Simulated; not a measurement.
# AsSe+ (singlet): correlated methods under varied settings

Aim: run AsSe+ (singlet) at one geometry under a spread of methods and options, and see what each costs and gives.

Computed with an electronic-structure code, Gaussian basis. Level: the settings change from run to run.

14 further runs of the same task are left out: 9 that didn't finish, 5 set aside as unsound or not needed.

**1. The geometry**

The geometry is a PBE0/def2-TZVP stationary point (not a proven minimum) of the parent state, kept for this charge and spin. No spin-orbit coupling is included. The filled d shell of As, Se may be among the frozen orbitals whatever the setting's name suggests; the logs give the count.

2 atoms, charge 1, spin multiplicity 1.

Atoms are counted from 1 here; the program's logs count them from 0.

Bond lengths: As1–Se2 2.275 Å.

**2. MP2 on UHF/def2-mTZVP**

in.yaml reads:

```yaml
crystal:
  periodic: [false, false, false]
  atoms:
    - {symbol: As, position_ang: [0.000000, 0.000000, 0.000000]}
    - {symbol: Se, position_ang: [0.000000, 0.000000, 2.275100]}
basis:
  gaussian: {orbitals: def2-mTZVP, fitting: {mean_field: def2-universal-jkfit}}
total_charge: 1
magnetization: {spin_polarized: true, initial_magnetization: 0}
correlation: {method: mp2, electrons: outside_noble_gas}
output: {forces: true}
```

Command:

```
$ dft run in.yaml --threads 1 --pin off --events-out ev --progress --plain --max-ram 2393MiB
```

The program printed:

```text
Functional definition: HF
  name "HF"
  cite "Fock, Z. Phys. 61, 126 (1930) doi:10.1007/BF01340294"
  parent pbe
  exchange = exact_x
  correlation = 0
532 factors; integrals over basis functions are off by at most 6.3e-3 eV
mean field evaluation 1: about -126087.2370 eV, gradient 2.0e1 eV
mean field evaluation 2: about -126083.1334 eV, gradient 3.4e1 eV
mean field evaluation 4: about -126090.2933 eV, gradient 8.1e-1 eV
mean field evaluation 8: about -126090.5083 eV, gradient 1.4e0 eV
mean field evaluation 16: about -126091.4216 eV, gradient 2.3e-6 eV
mean field evaluation 32: about -126090.8776 eV, gradient 7.9e-1 eV
mean field evaluation 64: about -126091.4193 eV, gradient 2.1e-1 eV
mean field evaluation 96: about -126091.3658 eV, gradient 1.4e0 eV
mean field -126091.42157151 eV, -4633.7742749178 hartree, gradient 2.3e-6 eV, S^2 1.388322; 14 other end points of the search recorded, 0 dependent functions left out
28 core orbitals not correlated: weight in the atoms' cores, before any rotation towards them, 1.000 or more for the frozen orbitals, at most 0.000 for the correlated occupied ones
reference -126091.42157151 eV, -4633.7742749178 hartree; 5, 5 occupied and 39, 39 virtual orbitals, 532 factors
second order -4.46792798 eV of doubles, -0.00000000 eV of singles
the calculation of the forces begins
Total energy: -126095.88949949 eV, -4633.9384682426 hartree
Atom 0 at     0.000000     0.000000     0.000000 Å, force     0.000000     0.000000     2.949957 eV/Å
Atom 1 at     0.000000     0.000000     2.275100 Å, force    -0.000000    -0.000000    -2.949957 eV/Å
Dipole moment:     0.000000     0.000000    -0.252801 e Å
```

It took 43 s on 1 thread of AMD EPYC, shared host.

From the report: ⟨S²⟩ of the determinant 1.388 (pure singlet: 0.00). The determinant is far from a pure spin state, so its energy mixes those of several spin states (harmless only where they are near-degenerate, as at dissociation).

**3. CCSDT(Q)/B/cc-pVDZ**

in.yaml reads:

```yaml
crystal:
  periodic: [false, false, false]
  atoms:
    - {symbol: As, position_ang: [0.000000, 0.000000, 0.000000]}
    - {symbol: Se, position_ang: [0.000000, 0.000000, 2.275100]}
basis:
  gaussian: {orbitals: cc-pVDZ}
total_charge: 1
magnetization: {spin_polarized: true, initial_magnetization: 0}
hamiltonian: {xc: {name: B3LYP}}
correlation: {method: ccsdt_q_b, electrons: outside_noble_gas}
```

Launched as before.

The program printed, cut to the lines that bear on the results:

```text
Functional definition: B3LYP
  name "B3LYP"
  cite "Stephens, Devlin, Chabalowski & Frisch, J. Phys. Chem. 98, 11623 (1994) doi:10.1021/j100096a001"
  cite "Becke, Phys. Rev. A 38, 3098 (1988) doi:10.1103/PhysRevA.38.3098"
  cite "Lee, Yang & Parr, Phys. Rev. B 37, 785 (1988) doi:10.1103/PhysRevB.37.785"
  cite "Vosko, Wilk & Nusair, Can. J. Phys. 58, 1200 (1980) doi:10.1139/p80-159"
[...]
1053 factors; integrals over basis functions are off by at most 2.0e-7 eV
[...]
mean field -126183.21776898 eV, -4637.1477229530 hartree, gradient 2.1e-7 eV, S^2 0.000000; 8 other end points of the search recorded, 0 dependent functions left out
28 core orbitals not correlated: weight in the atoms' cores, before any rotation towards them, 1.000 or more for the frozen orbitals, at most 0.000 for the correlated occupied ones
reference -126088.24393855 eV, -4633.6574990605 hartree; 5, 5 occupied and 21, 21 virtual orbitals, 1053 factors
second order -7.10748283 eV of doubles, -0.28763710 eV of singles
cycle   1  -6.15580812 eV  change     1.2e0 eV  update   2.6e-1
[...]
cycle  18  -7.50517200 eV  change   -3.6e-7 eV  update   1.2e-7
perturbative correction -0.09172886 eV, -0.0033709733 hartree
Total energy: -126095.84083941 eV, -4633.9366800177 hartree
```

Run time: 46 s. Hardware: 1 thread of AMD EPYC, shared host; peak memory 0.29 GiB.

From the report: ⟨S²⟩ of the determinant 0.000 (pure singlet: 0.00); correlation -7.5969 eV; T1 0.015; largest double amplitude 0.21. The orbitals are Kohn-Sham ones, so correlation energy and T1 don't compare with those on Hartree-Fock orbitals.

**4. BCCD(T) on RHF/x2c-TZVPPall**

in.yaml reads:

```yaml
crystal:
  periodic: [false, false, false]
  atoms:
    - {symbol: As, position_ang: [0.000000, 0.000000, 0.000000]}
    - {symbol: Se, position_ang: [0.000000, 0.000000, 2.275100]}
basis:
  gaussian: {orbitals: x2c-TZVPPall}
total_charge: 1
magnetization: {spin_polarized: false}
correlation: {method: bccd_t, electrons: outside_noble_gas}
```

Launched as before.

The program printed, cut to the lines that bear on the results:

```text
Functional definition: HF
  name "HF"
  cite "Fock, Z. Phys. 61, 126 (1930) doi:10.1007/BF01340294"
  parent pbe
[...]
647 factors; integrals over basis functions are off by at most 1.1e-3 eV
[...]
mean field -127535.02486853 eV, -4686.8257175737 hartree, gradient 4.8e-6 eV, S^2 0.000000; 0 other end points of the search recorded, 0 dependent functions left out; unrestricted orbitals would lower it
[...]
unrestricted determinant -127536.12118773 eV, -4686.8660065614 hartree, S^2 1.3853
28 core orbitals not correlated: weight in the atoms' cores, before any rotation towards them, 1.000 or more for the frozen orbitals, at most 0.000 for the correlated occupied ones
reference -127535.02486853 eV, -4686.8257175737 hartree; 5, 5 occupied and 63, 63 virtual orbitals, 647 factors
second order -7.77487806 eV of doubles, -0.00000000 eV of singles
cycle   1  -7.14258362 eV  change    6.3e-1 eV  update   1.9e-1
[...]
cycle  11  -7.83351907 eV  change    1.1e-6 eV  update   4.5e-6
perturbative correction -0.70921757 eV, -0.0260632648 hartree
Total energy: -127543.56760517 eV, -4687.1396573548 hartree
Relativity: scalar
```

It took 43 s on 1 thread of AMD EPYC, shared host; peak memory 0.25 GiB.

From the report: correlation -8.5427 eV; largest double amplitude 0.15.

**5. MP2 on UHF/cc-pVDZ**

in.yaml reads:

```yaml
crystal:
  periodic: [false, false, false]
  atoms:
    - {symbol: As, position_ang: [0.000000, 0.000000, 0.000000]}
    - {symbol: Se, position_ang: [0.000000, 0.000000, 2.275100]}
basis:
  gaussian: {orbitals: cc-pVDZ, fitting: {mean_field: def2-universal-jkfit}}
total_charge: 1
magnetization: {spin_polarized: true, initial_magnetization: 0}
correlation: {method: mp2, electrons: valence}
output: {forces: true}
```

Same command.

The program printed, cut to the lines that bear on the results:

```text
Functional definition: HF
  name "HF"
  cite "Fock, Z. Phys. 61, 126 (1930) doi:10.1007/BF01340294"
  parent pbe
[...]
532 factors; integrals over basis functions are off by at most 3.0e-3 eV
[...]
mean field -126089.94689824 eV, -4633.7200816745 hartree, gradient 9.8e-7 eV, S^2 1.372997; 10 other end points of the search recorded, 0 dependent functions left out
18 core orbitals not correlated: weight in the atoms' cores, before any rotation towards them, 1.000 or more for the frozen orbitals, at most 0.000 for the correlated occupied ones
reference -126089.94689824 eV, -4633.7200816745 hartree; 15, 15 occupied and 21, 21 virtual orbitals, 532 factors
second order -5.01016081 eV of doubles, -0.00000000 eV of singles
[...]
Total energy: -126094.95705904 eV, -4633.9042016882 hartree
Atom 0 at     0.000000     0.000000     0.000000 Å, force     0.000000    -0.000000     3.146873 eV/Å
Atom 1 at     0.000000     0.000000     2.275100 Å, force    -0.000000     0.000000    -3.146873 eV/Å
Dipole moment:    -0.000000    -0.000000    -0.274847 e Å
```

It took 25 s on 1 thread of AMD EPYC, shared host.

From the report: ⟨S²⟩ of the determinant 1.373 (pure singlet: 0.00). The determinant is far from a pure spin state, so its energy mixes those of several spin states (harmless only where they are near-degenerate, as at dissociation).

**6. CCSD(T) on UHF/6-31G***

in.yaml reads:

```yaml
crystal:
  periodic: [false, false, false]
  atoms:
    - {symbol: As, position_ang: [0.000000, 0.000000, 0.000000]}
    - {symbol: Se, position_ang: [0.000000, 0.000000, 2.275100]}
basis:
  gaussian: {orbitals: "6-31G*"}
total_charge: 1
magnetization: {spin_polarized: true, initial_magnetization: 0}
correlation: {method: ccsd_t, electrons: outside_noble_gas}
accuracy: high
scf: {omitted_lower_state_checks: [cluster_reference]}
```

The command is unchanged.

The program printed, cut to the lines that bear on the results:

```text
Functional definition: HF
  name "HF"
  cite "Fock, Z. Phys. 61, 126 (1930) doi:10.1007/BF01340294"
  parent pbe
[...]
1074 factors; integrals over basis functions are off by at most 3.9e-9 eV
[...]
mean field -126075.48309096 eV, -4633.1885465610 hartree, gradient 2.5e-8 eV, S^2 1.400399; 12 other end points of the search recorded, 0 dependent functions left out
28 core orbitals not correlated: weight in the atoms' cores, before any rotation towards them, 1.000 or more for the frozen orbitals, at most 0.000 for the correlated occupied ones
reference -126075.48309096 eV, -4633.1885465610 hartree; 5, 5 occupied and 37, 37 virtual orbitals, 1074 factors
second order -4.16561309 eV of doubles, -0.00000000 eV of singles
cycle   1  -4.69446032 eV  change   -5.3e-1 eV  update   1.1e-1
[...]
cycle  28  -5.53321052 eV  change  -8.1e-11 eV  update  8.1e-10
perturbative correction -0.35699816 eV, -0.0131194405 hartree
WARN: the results are in doubt because among natural orbitals full CI differs from the method by -0.107 eV
Total energy: -126081.37329965 eV, -4633.4050077377 hartree
In doubt: among natural orbitals full CI differs from the method by -0.107 eV
Checks for a lower state left out: cluster_reference
```

Run time: 42 s. Hardware: 1 thread of AMD EPYC, shared host; peak memory 0.31 GiB.

From the report: ⟨S²⟩ of the determinant 1.400 (pure singlet: 0.00); correlation -5.8902 eV; T1 0.113; largest double amplitude 0.17. The determinant is far from a pure spin state, so its energy mixes those of several spin states (harmless only where they are near-degenerate, as at dissociation). The program marks this result as in doubt; its last lines say why.

**7. CCSD on RHF/cc-pVTZ-DK**

in.yaml reads:

```yaml
crystal:
  periodic: [false, false, false]
  atoms:
    - {symbol: As, position_ang: [0.000000, 0.000000, 0.000000]}
    - {symbol: Se, position_ang: [0.000000, 0.000000, 2.275100]}
basis:
  gaussian: {orbitals: cc-pVTZ-DK}
total_charge: 1
magnetization: {spin_polarized: false}
correlation: {method: ccsd, electrons: valence}
```

Same command.

The program printed, cut to the lines that bear on the results:

```text
Functional definition: HF
  name "HF"
  cite "Fock, Z. Phys. 61, 126 (1930) doi:10.1007/BF01340294"
  parent pbe
[...]
566 factors; integrals over basis functions are off by at most 8.4e-4 eV
[...]
mean field -127535.22125239 eV, -4686.8329345476 hartree, gradient 2.5e-6 eV, S^2 0.000000; 0 other end points of the search recorded, 0 dependent functions left out; unrestricted orbitals would lower it
[...]
unrestricted determinant -127536.35119564 eV, -4686.8744591959 hartree, S^2 1.3984
18 core orbitals not correlated: weight in the atoms' cores, before any rotation towards them, 1.000 or more for the frozen orbitals, at most 0.000 for the correlated occupied ones
reference -127535.22125239 eV, -4686.8329345476 hartree; 15, 15 occupied and 53, 53 virtual orbitals, 566 factors
second order -11.47441701 eV of doubles, -0.00000000 eV of singles
cycle   1  -10.52814400 eV  change    9.5e-1 eV  update   2.0e-1
[...]
cycle  11  -11.34168142 eV  change   -3.9e-7 eV  update   4.9e-6
WARN: the results are in doubt because among natural orbitals full CI differs from the method by -0.216 eV
Total energy: -127546.56293381 eV, -4687.2497336521 hartree
Relativity: scalar
In doubt: among natural orbitals full CI differs from the method by -0.216 eV
```

Run time: 37 s. Hardware: 1 thread of AMD EPYC, shared host.

From the report: correlation -11.3417 eV; T1 0.023; largest double amplitude 0.15. Mind the lines of doubt at the end of the log.

**8. CCSD(T) on RHF/cc-pVDZ**

in.yaml: that of step 7 with these lines changed.

```diff
@@ -6,5 +6,6 @@
 basis:
-  gaussian: {orbitals: cc-pVTZ-DK}
+  gaussian: {orbitals: cc-pVDZ}
 total_charge: 1
 magnetization: {spin_polarized: false}
-correlation: {method: ccsd, electrons: valence}
+correlation: {method: ccsd_t, electrons: outside_noble_gas}
+scf: {lower_state_search: off}
```

The command is unchanged.

The program printed, cut to the lines that bear on the results:

```text
Functional definition: HF
  name "HF"
  cite "Fock, Z. Phys. 61, 126 (1930) doi:10.1007/BF01340294"
  parent pbe
[...]
657 factors; integrals over basis functions are off by at most 1.2e-3 eV
[...]
mean field -126088.86315222 eV, -4633.6802547429 hartree, gradient 2.3e-6 eV, S^2 0.000000; 0 other end points of the search recorded, 0 dependent functions left out
28 core orbitals not correlated: weight in the atoms' cores, before any rotation towards them, 1.000 or more for the frozen orbitals, at most 0.000 for the correlated occupied ones
reference -126088.86315222 eV, -4633.6802547429 hartree; 5, 5 occupied and 21, 21 virtual orbitals, 657 factors
second order -6.47311022 eV of doubles, -0.00000000 eV of singles
cycle   1  -6.03456017 eV  change    4.4e-1 eV  update   1.9e-1
[...]
cycle  10  -6.64547111 eV  change   -4.6e-6 eV  update   6.6e-6
perturbative correction -0.50301454 eV, -0.0184854435 hartree
Total energy: -126096.01163787 eV, -4633.9429567452 hartree
Checks for a lower state left out: stability, starts, cluster_reference, orbital_swaps, neighbouring_geometries, increment
```

Run time: 2.2 s. Hardware: 1 thread of AMD EPYC, shared host.

From the report: correlation -7.1485 eV; T1 0.040; largest double amplitude 0.17.

**9. CCSD(T)/cc-pVDZ**

in.yaml reads:

```yaml
crystal:
  periodic: [false, false, false]
  atoms:
    - {symbol: As, position_ang: [0.000000, 0.000000, 0.000000]}
    - {symbol: Se, position_ang: [0.000000, 0.000000, 2.275100]}
basis:
  gaussian: {orbitals: cc-pVDZ, fitting: {mean_field: def2-universal-jkfit}}
total_charge: 1
magnetization: {spin_polarized: true, initial_magnetization: 0}
hamiltonian: {xc: {name: r2SCAN}}
correlation: {method: ccsd_t, electrons: outside_noble_gas}
```

Same command.

The program printed, cut to the lines that bear on the results:

```text
Functional definition: r2SCAN
  name "r2SCAN"
  cite "Furness, Kaplan, Ning, Perdew & Sun, J. Phys. Chem. Lett. 11, 8208 (2020) doi:10.1021/acs.jpclett.0c02405"
  cite "Furness, Kaplan, Ning, Perdew & Sun, J. Phys. Chem. Lett. 11, 9248 (2020) doi:10.1021/acs.jpclett.0c03077"
  parent r2scan
[...]
532 factors; integrals over basis functions are off by at most 3.0e-3 eV
[...]
mean field -126180.35934022 eV, -4637.0426776336 hartree, gradient 1.3e-6 eV, S^2 0.014630; 7 other end points of the search recorded, 0 dependent functions left out
28 core orbitals not correlated: weight in the atoms' cores, before any rotation towards them, 1.000 or more for the frozen orbitals, at most 0.000 for the correlated occupied ones
reference -126088.14550359 eV, -4633.6538816422 hartree; 5, 5 occupied and 21, 21 virtual orbitals, 532 factors
second order -7.13332004 eV of doubles, -0.34444571 eV of singles
cycle   1  -6.16756060 eV  change     1.3e0 eV  update   2.4e-1
[...]
cycle  13  -6.97469904 eV  change    2.1e-6 eV  update   5.0e-6
perturbative correction -0.56503771 eV, -0.0207647529 hartree
Total energy: -126095.68524034 eV, -4633.9309618573 hartree
```

Run time: 46 s. Hardware: 1 thread of AMD EPYC, shared host.

From the report: ⟨S²⟩ of the determinant 0.015 (pure singlet: 0.00); correlation -7.5397 eV; T1 0.018; largest double amplitude 0.17. The orbitals are Kohn-Sham ones, so correlation energy and T1 don't compare with those on Hartree-Fock orbitals.

**10. BCCD(T) on UHF/cc-pVDZ**

in.yaml reads:

```yaml
crystal:
  periodic: [false, false, false]
  atoms:
    - {symbol: As, position_ang: [0.000000, 0.000000, 0.000000]}
    - {symbol: Se, position_ang: [0.000000, 0.000000, 2.275100]}
basis:
  gaussian: {orbitals: cc-pVDZ}
total_charge: 1
magnetization: {spin_polarized: true, initial_magnetization: 0}
correlation: {method: bccd_t, electrons: valence}
```

The command is unchanged.

The program printed, cut to the lines that bear on the results:

```text
Functional definition: HF
  name "HF"
  cite "Fock, Z. Phys. 61, 126 (1930) doi:10.1007/BF01340294"
  parent pbe
[...]
657 factors; integrals over basis functions are off by at most 1.2e-3 eV
[...]
mean field -126089.94861482 eV, -4633.7201447577 hartree, gradient 8.5e-7 eV, S^2 1.373088; 15 other end points of the search recorded, 0 dependent functions left out
determinant -126089.94861482 eV, -4633.7201447577 hartree, with singles and doubles -126096.21618090 eV, -4633.9504735629 hartree
determinant -126089.29809676 eV, -4633.6962386599 hartree, with singles and doubles -126096.30580533 eV, -4633.9537672000 hartree
determinant -126088.04079632 eV, -4633.6500337210 hartree, with singles and doubles -126093.83305181 eV, -4633.8628951841 hartree
determinant -126087.11237525 eV, -4633.6159148762 hartree, with singles and doubles -126092.80505525 eV, -4633.8251170074 hartree
determinant -126087.07161775 eV, -4633.6144170655 hartree, with singles and doubles -126091.95397731 eV, -4633.7938404700 hartree
determinant -126089.94861482 eV, -4633.7201447577 hartree, with singles and doubles -126096.26899615 eV, -4633.9524144876 hartree
determinant -126089.29809676 eV, -4633.6962386599 hartree, with singles and doubles -126096.32786922 eV, -4633.9545780329 hartree
18 core orbitals not correlated: weight in the atoms' cores, before any rotation towards them, 1.000 or more for the frozen orbitals, at most 0.000 for the correlated occupied ones
reference -126089.94861482 eV, -4633.7201447577 hartree; 15, 15 occupied and 21, 21 virtual orbitals, 657 factors
second order -5.01016437 eV of doubles, -0.00000000 eV of singles
cycle   1  -6.25971021 eV  change    6.1e-2 eV  update   1.2e-1
[...]
cycle  17  -6.28704940 eV  change    2.2e-5 eV  update   8.5e-6
perturbative correction -0.59323725 eV, -0.0218010668 hartree
Total energy: -126096.82890146 eV, -4633.9729906283 hartree
```

Run time: 99 s. Hardware: 1 thread of AMD EPYC, shared host.

From the report: ⟨S²⟩ of the determinant 1.373 (pure singlet: 0.00); correlation -6.8803 eV; largest double amplitude 0.17. The determinant is far from a pure spin state, so its energy mixes those of several spin states (harmless only where they are near-degenerate, as at dissociation).

**11. The runs in one table**

Where basis and cores are those of an earlier RCCSDTQ/cc-pVDZ run (-126096.0929 eV), and the state is the same kind, the miss against it is given. † marks a result that the program doubts.

```csv
level,correlated,functions,energy (eV),from RCCSDTQ (meV),time
MP2 on UHF/def2-mTZVP,outside noble gas,72,-126095.8895,,43 s
CCSDT(Q)/B/cc-pVDZ (on B3LYP orbitals),outside noble gas,54,-126095.8408,252.1,46 s
BCCD(T) on RHF/x2c-TZVPPall,outside noble gas,96,-127543.5676,,43 s
MP2 on UHF/cc-pVDZ,valence,54,-126094.9571,,25 s
CCSD(T) on UHF/6-31G* †,outside noble gas,70,-126081.3733,,42 s
CCSD on RHF/cc-pVTZ-DK †,valence,86,-127546.5629,,37 s
CCSD(T) on RHF/cc-pVDZ,outside noble gas,54,-126096.0116,81.3,2.2 s
CCSD(T)/cc-pVDZ (on r2SCAN orbitals),outside noble gas,54,-126095.6852,407.7,46 s
BCCD(T) on UHF/cc-pVDZ,valence,54,-126096.8289,,99 s
```

**12. Results**

| quantity | value |
| --- | --- |
| runs | 9 |
| quickest | CCSD(T) on RHF/cc-pVDZ, 2.2 s |
| slowest | BCCD(T) on UHF/cc-pVDZ, 99 s |

In words: Total energies in different bases, with other cores or another treatment of relativity can't be set against each other. BCCD(T) on UHF/cc-pVDZ took 46 times as long as CCSD(T) on RHF/cc-pVDZ; the jobs differ in more than the method. Among the correlated runs with a miss given, it spans +81 to +408 meV. Cores frozen from Kohn-Sham orbitals shift the total energy.
